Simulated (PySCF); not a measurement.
# BLYP/ANO-RCC-VDZ (sfX2C) run of Al2H4Cl2 (SMILES [AlH2-]1[Cl+][AlH2-][Cl+]1)

Aim: the vertical ionisation energy of Al2H4Cl2 at BLYP/ANO-RCC-VDZ (sfX2C), from 2 runs. Input form: a Python script.

The results are computed with PySCF 2.14.0.

### Step 1. The system as given

The species is Al2H4Cl2 (8 atoms), meant as a singlet with charge 0. SMILES: `[AlH2-]1[Cl+][AlH2-][Cl+]1`. Geometry: relaxed at PBE0-D4/def2-TZVP.

Bond lengths: Al1–Cl2 2.300 Å, Cl2–Al3 2.300 Å, Al1–Cl4 2.300 Å, Al3–Cl4 2.300 Å, Al1–H5 1.573 Å, Al1–H6 1.573 Å, Al3–H7 1.573 Å, Al3–H8 1.573 Å. Some angles: Al1–Cl2–Al3 89.2°, Cl2–Al1–Cl4 90.8°, Cl2–Al3–Cl4 90.8°, Al1–Cl4–Al3 89.2°, Cl2–Al1–H5 108.1°, Cl2–Al1–H6 108.1°, Cl4–Al1–H5 108.1°, Cl4–Al1–H6 108.2°, Cl2–Al3–H7 108.1°, Cl2–Al3–H8 108.2°.

### Step 2. A single-point energy at BLYP/ANO-RCC-VDZ (sfX2C)

File job.py:

```python
from pyscf import gto, dft

mol = gto.M(
    atom='''
Al    -1.214527     2.777897    -0.346576
Cl     2.495194     1.257046     1.331501
Al     1.214716    -2.777897     0.346198
Cl    -2.504076    -1.258558    -1.312793
H     -0.574477     4.178373    -2.888824
H     -2.899785     3.778507     1.887836
H      2.896572    -3.760177    -1.899175
H      0.586571    -4.195192     2.882021
''',
    basis='ano-rcc-vdz',
    verbose=4,
    max_memory=1860,
    unit='bohr',
    charge=0,
)

mf = dft.RKS(mol)
mf.xc = 'blyp'
mf = mf.x2c()
mf.conv_tol = 1e-10
mf.grids.level = 4
mf.kernel()
if not mf.converged:
    mf = mf.newton().run(mf.mo_coeff, mf.mo_occ)

etot = mf.e_tot
print('E = %.10f Eh' % etot)
```

Launch:

```
OMP_NUM_THREADS=1 python job.py
```

Log:

```text
PySCF version 2.14.0

[INPUT] num. atoms = 8
[INPUT] num. electrons = 64
[INPUT] charge = 0
[INPUT] spin (= nelec alpha-beta = 2S) = 0
[INPUT] symmetry False subgroup None
[INPUT] Mole.unit = bohr
[INPUT] Symbol           X                Y                Z      unit          X                Y                Z       unit  Magmom
[INPUT]  1 Al    -0.642700010447   1.469999786683  -0.183400121052 AA   -1.214527000000   2.777897000000  -0.346576000000 Bohr   0.0
[INPUT]  2 Cl     1.320399801624   0.665200096278   0.704599985517 AA    2.495194000000   1.257046000000   1.331501000000 Bohr   0.0
[INPUT]  3 Al     0.642800024940  -1.469999786683   0.183200092066 AA    1.214716000000  -2.777897000000   0.346198000000 Bohr   0.0
[INPUT]  4 Cl    -1.325099953612  -0.666000212221  -0.694700138255 AA   -2.504076000000  -1.258558000000  -1.312793000000 Bohr   0.0
[INPUT]  5 H     -0.304000136598   2.211099770323  -1.528699827159 AA   -0.574477000000   4.178373000000  -2.888824000000 Bohr   0.0
[INPUT]  6 H     -1.534500138568   1.999499795702   0.998999789154 AA   -2.899785000000   3.778507000000   1.887836000000 Bohr   0.0
[INPUT]  7 H      1.532799892189  -1.989799977426  -1.005000129549 AA    2.896572000000  -3.760177000000  -1.899175000000 Bohr   0.0
[INPUT]  8 H      0.310400005787  -2.220000001834   1.525099834593 AA    0.586571000000  -4.195192000000   2.882021000000 Bohr   0.0

nuclear repulsion = 325.400274694462
number of shells = 12
number of NR pGTOs = 244
number of NR cGTOs = 60
basis = ano-rcc-vdz
ecp = {}

******** <class 'pyscf.x2c.sfx2c1e.sfX2C1eRKS'> ********
method = sfX2C1eRKS
initial guess = minao
damping factor = 0
level_shift factor = 0
DIIS = <class 'pyscf.scf.diis.CDIIS'>
diis_start_cycle = 1
diis_space = 8
diis_damp = 0
SCF conv_tol = 1e-10
SCF conv_tol_grad = None
SCF max_cycles = 50
direct_scf = True
direct_scf_tol = 1e-13
XC library pyscf.dft.libxc version 7.0.0
    S. Lehtola, C. Steigemann, M. J.T. Oliveira, and M. A.L. Marques.,  SoftwareX 7, 1–5 (2018)
XC functionals = blyp
    A. D. Becke.,  Phys. Rev. A 38, 3098 (1988)
    C. Lee, W. Yang, and R. G. Parr.,  Phys. Rev. B 37, 785 (1988)
    B. Miehlich, A. Savin, H. Stoll, and H. Preuss.,  Chem. Phys. Lett. 157, 200 (1989)
radial grids:
    Treutler-Ahlrichs [JCP 102, 346 (1995); DOI:10.1063/1.469408] (M4) radial grids

becke partition: Becke, JCP 88, 2547 (1988); DOI:10.1063/1.454033
pruning grids: <function nwchem_prune>
grids dens level: 4
symmetrized grids: False
atomic radii adjust function: <function treutler_atomic_radii_adjust>
small_rho_cutoff = 0

******** <class 'pyscf.x2c.sfx2c1e.SpinFreeX2CHelper'> ********
approx = 1e
xuncontract = 1
Set gradient conv threshold to 1e-05
Initial guess from minao.
tot grids = 177592
init E= -1411.61567124257
  HOMO = -0.298340133031117  LUMO = -0.0523372415420931  gap/eV = 6.69408
cycle= 1 E= -1411.41224345528  delta_E= 0.203  |g|= 0.367  |ddm|= 3.25
  HOMO = -0.2567430179835  LUMO = -0.0793384074346939  gap/eV = 4.82743
cycle= 2 E= -1411.40577113284  delta_E= 0.00647  |g|= 0.433  |ddm|= 1.36
  HOMO = -0.269814843800576  LUMO = -0.0673403468693712  gap/eV = 5.50961
cycle= 3 E= -1411.46549181872  delta_E= -0.0597  |g|= 0.0555  |ddm|= 0.665
  HOMO = -0.270744957362637  LUMO = -0.0641172067965496  gap/eV = 5.62263
cycle= 4 E= -1411.46682937371  delta_E= -0.00134  |g|= 0.0121  |ddm|= 0.147
  HOMO = -0.27201313413295  LUMO = -0.0651861912646261  gap/eV = 5.62805
cycle= 5 E= -1411.46687278475  delta_E= -4.34e-05  |g|= 0.00134  |ddm|= 0.0156
  HOMO = -0.271975877570549  LUMO = -0.0652328864814784  gap/eV = 5.62576
cycle= 6 E= -1411.46687333195  delta_E= -5.47e-07  |g|= 9.1e-05  |ddm|= 0.00304
  HOMO = -0.271955232414303  LUMO = -0.0652103517253364  gap/eV = 5.62581
cycle= 7 E= -1411.46687333609  delta_E= -4.14e-09  |g|= 8.99e-06  |ddm|= 0.000242
  HOMO = -0.271956221530395  LUMO = -0.0652110137906781  gap/eV = 5.62582
cycle= 8 E= -1411.46687333611  delta_E= -2.39e-11  |g|= 6.3e-06  |ddm|= 3.04e-05
  HOMO = -0.271956169071376  LUMO = -0.0652109334039195  gap/eV = 5.62582
Extra cycle  E= -1411.46687333609  delta_E= 2.16e-11  |g|= 1.02e-05  |ddm|= 2.46e-05
converged SCF energy = -1411.46687333609
E = -1411.4668733361 Eh
```

It took 12 s on 1 thread of Arm Neoverse V2, shared host; peak memory 0.34 GiB.

### Step 3. The doublet cation, same level

File input.py:

```python
from pyscf import gto, dft

mol = gto.M(
    atom='''
Al      -0.642700       1.470000      -0.183400
Cl       1.320400       0.665200       0.704600
Al       0.642800      -1.470000       0.183200
Cl      -1.325100      -0.666000      -0.694700
H       -0.304000       2.211100      -1.528700
H       -1.534500       1.999500       0.999000
H        1.532800      -1.989800      -1.005000
H        0.310400      -2.220000       1.525100
''',
    spin=1,
    basis='ano-rcc-vdz',
    verbose=4,
    max_memory=1860,
    charge=1,
)

mf = dft.UKS(mol, xc='blyp')
mf = mf.sfx2c1e()
mf.grids.level = 4
mf.conv_tol = 1e-10
mf.kernel()
if not mf.converged:
    mf = mf.newton().run(mf.mo_coeff, mf.mo_occ)

etot = mf.e_tot
print('Final energy', etot)
```

Launch:

```
OMP_NUM_THREADS=1 python input.py
```

Log:

```text
PySCF version 2.14.0

[INPUT] num. atoms = 8
[INPUT] num. electrons = 63
[INPUT] charge = 1
[INPUT] spin (= nelec alpha-beta = 2S) = 1
[INPUT] symmetry False subgroup None
[INPUT] Mole.unit = angstrom
[INPUT] Symbol           X                Y                Z      unit          X                Y                Z       unit  Magmom
[INPUT]  1 Al    -0.642700000000   1.470000000000  -0.183400000000 AA   -1.214526980258   2.777897403111  -0.346575771245 Bohr   0.0
[INPUT]  2 Cl     1.320400000000   0.665200000000   0.704600000000 AA    2.495194374876   1.257045818061   1.331501027369 Bohr   0.0
[INPUT]  3 Al     0.642800000000  -1.470000000000   0.183200000000 AA    1.214715952870  -2.777897403111   0.346197826020 Bohr   0.0
[INPUT]  4 Cl    -1.325100000000  -0.666000000000  -0.694700000000 AA   -2.504076087661  -1.258557598960  -1.312792738735 Bohr   0.0
[INPUT]  5 H     -0.304000000000   2.211100000000  -1.528700000000 AA   -0.574476741868   4.178373434026  -2.888824326623 Bohr   0.0
[INPUT]  6 H     -1.534500000000   1.999500000000   0.999000000000 AA   -2.899784738145   3.778507386068   1.887836398440 Bohr   0.0
[INPUT]  7 H      1.532800000000  -1.989800000000  -1.005000000000 AA    2.896572203733  -3.760177042660  -1.899174755188 Bohr   0.0
[INPUT]  8 H      0.310400000000  -2.220000000000   1.525100000000 AA    0.586570989065  -4.195191996534   2.882021312574 Bohr   0.0

nuclear repulsion = 325.400257906063
number of shells = 12
number of NR pGTOs = 244
number of NR cGTOs = 60
basis = ano-rcc-vdz
ecp = {}

******** <class 'pyscf.x2c.sfx2c1e.sfX2C1eUKS'> ********
method = sfX2C1eUKS
initial guess = minao
damping factor = 0
level_shift factor = 0
DIIS = <class 'pyscf.scf.diis.CDIIS'>
diis_start_cycle = 1
diis_space = 8
diis_damp = 0
SCF conv_tol = 1e-10
SCF conv_tol_grad = None
SCF max_cycles = 50
direct_scf = True
direct_scf_tol = 1e-13
number electrons alpha = 32  beta = 31
XC library pyscf.dft.libxc version 7.0.0
    S. Lehtola, C. Steigemann, M. J.T. Oliveira, and M. A.L. Marques.,  SoftwareX 7, 1–5 (2018)
XC functionals = blyp
    A. D. Becke.,  Phys. Rev. A 38, 3098 (1988)
    C. Lee, W. Yang, and R. G. Parr.,  Phys. Rev. B 37, 785 (1988)
    B. Miehlich, A. Savin, H. Stoll, and H. Preuss.,  Chem. Phys. Lett. 157, 200 (1989)
radial grids:
    Treutler-Ahlrichs [JCP 102, 346 (1995); DOI:10.1063/1.469408] (M4) radial grids

becke partition: Becke, JCP 88, 2547 (1988); DOI:10.1063/1.454033
pruning grids: <function nwchem_prune>
grids dens level: 4
symmetrized grids: False
atomic radii adjust function: <function treutler_atomic_radii_adjust>
small_rho_cutoff = 0

******** <class 'pyscf.x2c.sfx2c1e.SpinFreeX2CHelper'> ********
approx = 1e
xuncontract = 1
Set gradient conv threshold to 1e-05
tot grids = 177592
init E= -1411.61567099775
[... the frontier-level lines of each cycle are left out ...]

cycle= 1 E= -1411.04729462073  delta_E= 0.568  |g|= 0.241  |ddm|= 2.32
cycle= 2 E= -1411.02459624954  delta_E= 0.0227  |g|= 0.332  |ddm|= 1.11
cycle= 3 E= -1411.09487996072  delta_E= -0.0703  |g|= 0.082  |ddm|=  0.6
cycle= 4 E= -1411.10082580599  delta_E= -0.00595  |g|= 0.0103  |ddm|= 0.181
cycle= 5 E= -1411.10091161456  delta_E= -8.58e-05  |g|= 0.00298  |ddm|= 0.0261
cycle= 6 E= -1411.10067343434  delta_E= 0.000238  |g|= 0.0113  |ddm|= 0.0472
cycle= 7 E= -1411.10092752932  delta_E= -0.000254  |g|= 0.000649  |ddm|= 0.0399
cycle= 8 E= -1411.10092678621  delta_E= 7.43e-07  |g|= 0.00123  |ddm|= 0.00422
cycle= 9 E= -1411.10092814103  delta_E= -1.35e-06  |g|= 6.24e-05  |ddm|= 0.00283
cycle= 10 E= -1411.10092814437  delta_E= -3.34e-09  |g|= 3.45e-05  |ddm|= 0.000262
cycle= 11 E= -1411.10092814597  delta_E= -1.6e-09  |g|= 9.77e-06  |ddm|= 0.000121
cycle= 12 E= -1411.1009281461  delta_E= -1.25e-10  |g|= 1.91e-06  |ddm|= 3.07e-05
cycle= 13 E= -1411.1009281461  delta_E= -2.96e-12  |g|= 8.57e-07  |ddm|= 5.86e-06
Extra cycle  E= -1411.10092814609  delta_E= 4.09e-12  |g|= 1.71e-06  |ddm|= 6.75e-06
converged SCF energy = -1411.10092814609  <S^2> = 0.75462011  2S+1 = 2.0046148
Final energy -1411.1009281460947
```

Run time: 23 s. Hardware: 1 thread of Arm Neoverse V2, shared host; peak memory 0.35 GiB.

### Step 4. Results

At BLYP/ANO-RCC-VDZ (sfX2C):

| quantity | value |
| --- | --- |
| singlet Al2H4Cl2: total energy | -1411.46687 Eh |
| singlet Al2H4Cl2: dipole moment | 0.00 D |
| singlet Al2H4Cl2: HOMO energy | -7.40 eV |
| singlet Al2H4Cl2: LUMO energy | -1.77 eV |
| singlet Al2H4Cl2: HOMO–LUMO gap | 5.63 eV |
| doublet cation: total energy | -1411.10093 Eh |
| doublet cation: HOMO energy (highest over α and β) | -13.11 eV |
| doublet cation: LUMO energy (lowest over α and β) | -12.53 eV |
| doublet cation: ⟨S²⟩ | 0.755 |
| vertical ionisation energy (to the doublet cation) | 9.958 eV |

**Reading.** The vertical ionisation energy comes to 9.96 eV (961 kJ/mol). The negative HOMO energy of the first species, 7.40 eV, lies 2.56 eV below that difference.
